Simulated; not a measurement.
# PtSe2 (P-3m1): one cell, many starting occupations

DFT+U has many self-consistent solutions. How far apart do the states of PtSe2 (P-3m1) lie when only the starting occupations change? Cell and atoms stay fixed.

The COD entry's cell or inner coordinates are ideal or old and differ from later refinements, so a difference from it is no clean test against experiment.

Computed with an electronic-structure code (DFT PBE+U (U = 5 eV, J = 0.9 eV on Pt d), plane waves, PAW, no spin–orbit coupling unless a run says so, unless a step's input says otherwise).

**Experimental background.**

Angle-resolved photoemission on a single crystal, cleaved in situ and held at 20 K, shows a type-II Dirac point on the Γ–A line. It lies 1.48 eV below the Fermi level at kz = 0.37 c*, where c* = 2π/c, and the cone is strongly tilted along the out-of-plane direction [1].

X-ray photoelectron spectroscopy places the main Pt 4f component, assigned to PtSe₂, at about 72.3 eV in films made by selenising platinum layers 0.5 nm [4] and 5 nm [2] thick. Both spectra also contain smaller contributions from oxides and unreacted metal [2, 4]. A film grown by metal-organic chemical vapour deposition gives 73.3 eV, with C 1s as the charge reference [5]. The two positions differ by 1.0 eV, so the absolute binding energy is less certain than either figure suggests.

Raman spectroscopy at room temperature gives the in-plane Eg mode at about 175 cm⁻¹ and the out-of-plane A1g mode at 205 cm⁻¹ in a bulk crystal [1]. Selenised films give about 176 and 210 cm⁻¹, the Eg mode rising slightly as the film becomes thinner [2]. Rounded positions near 200 and 300 cm⁻¹, given for Eg and A1g in bulk and atomically thin samples [3], conflict with these measurements and should not be used for comparison. Anharmonicity and thermal expansion should put the room-temperature frequencies slightly below those of a static harmonic calculation.

A weaker feature near 230 cm⁻¹ in selenised films is attributed to a longitudinal optical mode by analogy with related layered compounds [2]. In the film from 0.5 nm of platinum it resolves into peaks near 230 and 237 cm⁻¹, assigned jointly to the A2u and Eu longitudinal modes [4].

Low-frequency Raman and coherent phonon spectroscopy follow the layer-breathing modes of films grown by molecular beam epitaxy on ZnO(0001). Through a linear chain model, these yield C33 = 31.8 ± 0.95 GPa and, extrapolated to the bulk, a cross-plane longitudinal sound velocity of 1873 ± 42 m/s [6].

Sources

[1] "Experimental evidence of type-II Dirac fermions in PtSe2" (2017, arXiv:1703.04242)
[2] "High-performance hybrid electronic devices from layered PtSe2 films grown at low temperature" (2016, arXiv:1606.08673)
[3] "Atomically thin noble metal dichalcogenide: a broadband mid-infrared semiconductor" (2018, doi:10.1038/s41467-018-03935-0)
[4] "Raman Characterization of Platinum Diselenide Thin Films" (2015, arXiv:1512.09317)
[5] "Metal-Organic Chemical Vapor Deposition of PtSe2" (2023, arXiv:2301.13709)
[6] "Phonon dynamics and thermal conductivity of PtSe2 thin films: Impact of crystallinity and film thickness on heat dissipation" (2021, arXiv:2111.13395)

This is context; the session makes no direct comparison.

## (1) The system as given

Symmetry: P-3m1, No. 164, trigonal system. The conventional cell has a = 3.724 Å, b = 3.724 Å, c = 5.062 Å, α = 90.00°, β = 90.00°, γ = 120.00°. Around Pt (site symmetry -3m) lie 6 Se at 2.49 Å. Se (site symmetry 3m) has 3 Pt at 2.49 Å as nearest neighbours.

Coordinates:

```cif
data_structure
_symmetry_space_group_name_H-M 'P 1'
_symmetry_Int_Tables_number 1
_cell_length_a 3.7240
_cell_length_b 3.7240
_cell_length_c 5.0620
_cell_angle_alpha 90.000
_cell_angle_beta 90.000
_cell_angle_gamma 120.000
_cell_volume 60.80
loop_
_atom_site_label
_atom_site_type_symbol
_atom_site_fract_x
_atom_site_fract_y
_atom_site_fract_z
_atom_site_occupancy
Pt1 Pt 0.00000 0.00000 0.00000 1
Se1 Se 0.33333 0.66667 0.25000 1
Se2 Se 0.66667 0.33333 0.75000 1
```

Magnetic order typed: ferromagnetic.

The runs: from atoms, symmetry kept, no search; natural orbitals of the symmetric run, filled by rank; random orbitals: single harmonics, first filling; random orbitals: fully mixed, first filling; random orbitals: drawn by pairs, first filling; from atoms, default search.

## (2) From atoms, symmetry kept, no search

Input file input.yaml:

```yaml
crystal:
  lattice:
    - [3.72400029, 0.0, 0.0]
    - [-1.86200015, 3.22507886, 0.0]
    - [0.0, 0.0, 5.06199958]
  atoms:
    - { symbol: Pt, position: [0.0, 0.0, 0.0], spin: 4.0 }
    - { symbol: Se, position: [0.3333333333, 0.6666666667, 0.25] }
    - { symbol: Se, position: [0.6666666667, 0.3333333333, 0.75] }
basis:
  ecutwfc: 420
  ecutrho_ratio: 4
kpoints:
  mp_grid: { grid: [6, 6, 4] }
hamiltonian:
  xc: pbe
  hubbard: { sites: [{ site: 0, l: d, u: 5.0, j: 0.9 }] }
scf:
  occupations: { method: gaussian, width: 0.05 }
  lower_state_search: "off"
  max_iter: 150
output:
  forces: true
  stress: true
  eigenvalues: true
  populations: true
  hubbard: { sites: [{ site: 0, l: d }] }
magnetization:
  spin_polarized: true
```

Run with:

```console
$ dft run input.yaml --threads 2 --pin off --max-ram 3072MiB --backend cpu --events-out ev --progress --plain --runs-dir out
```

The program printed, cut to the lines that bear on the results:

```text
Warning: RAYON_NUM_THREADS=2 ignored (pool sized by the plan → 2); use --threads N
Pt: projections on atomic orbitals take those of the free atom [Kr 4d10 4f14] 5s2 5p6 5d9 6s1, of charge +0.00 (hamiltonian.pseudopotentials.projection_atoms); the dataset's partial waves leave at most 9.1e-5 of an orbital's norm unspanned inside its sphere
Se: projections on atomic orbitals take those of the free atom [Ar] 3d10 4s2 4p4, of charge +0.00 (hamiltonian.pseudopotentials.projection_atoms); the dataset's partial waves leave at most 2.3e-6 of an orbital's norm unspanned inside its sphere
[...]
Pseudopotentials: kind: paw
Pseudopotential: Pt, paw, valence charge 18, recommended cutoff 420 eV (normal), Pt.paw
Pseudopotential: Se, paw, valence charge 16, recommended cutoff 420 eV (normal), Se.paw
Functional definition: PBE
[...]
Crystal: 3 atoms, lattice volume = 60.796 Å³
[...]
WARN: the starting moments were not kept: the SCF closed with an absolute magnetisation of 6.4e-6 μB, where they sum to 4 μB in size (1 site). That is at most 0.1 of that sum. Measured as dr2_m measures the in/out step, that magnetisation stands 5.8e-12 eV from none, at or under the [...]
        8.326291       0.000000      -0.000000
        0.000000       8.326291      -0.000000
       -0.000000      -0.000000       6.200678
  P = ⅓ Tr σ = 7.6178 GPa (76.178 kbar)
--- Band table (eV; the first three rows and the last of 48) ---
[...]
Occupation matrices written to <dir>
--- Löwdin populations: 3 sites ---
  site symbol       q [e]    m [muB]
     0     Pt     17.5781     0.0000
     1     Se     16.1135     0.0000
     2     Se     16.1135     0.0000
  spilling = 0.003896 (of n_electrons = 50.000000)
--- Occupation matrices: 1 shell (run DFT+U table (all-electron-ortho-atomic); ε = 2.74e-4) ---
  Pt0 d_5D: site group D3d (-3m)
  Pt0 d_5D up     Tr n = 4.4222  λ = 0.737 0.737 0.981 0.983 0.983  [2× xz 0.31 Eg(1.00) | z2 1.00 A1g(1.00) | 2× x2-y2 0.31 Eg(1.00)]
  Pt0 d_5D dn     Tr n = 4.4222  λ = 0.737 0.737 0.981 0.983 0.983  [2× xz 0.31 Eg(1.00) | z2 1.00 A1g(1.00) | 2× x2-y2 0.31 Eg(1.00)]
  Tr n, λ and their labels are of the run-group-symmetrised matrices; stabiliser: 24 of 24 elements of G0×{1,Θ} (closed), max defect 2.2e-6 at τ = 5.8e-5
```

It took 5.4 s on 2 threads of Arm Neoverse V2, shared host; peak memory 0.41 GiB.

It ends with no gap, pressure 7.6 GPa, no moment over 0.05 μB in any sphere, largest force component 0.70 eV/Å, 12 symmetry operations imposed.

How the shells are filled (orbitals counted by the eigenvalues of the occupation matrices):

| shell | channel | electrons | over 0.8 | 0.2 to 0.8 | under 0.2 |
| --- | --- | --- | --- | --- | --- |
| Pt 5d (atom 1) | up | 4.42 | 3 | 2 | 0 |
| Pt 5d (atom 1) | down | 4.42 | 3 | 2 | 0 |

(Continued in part 2 of 4.)
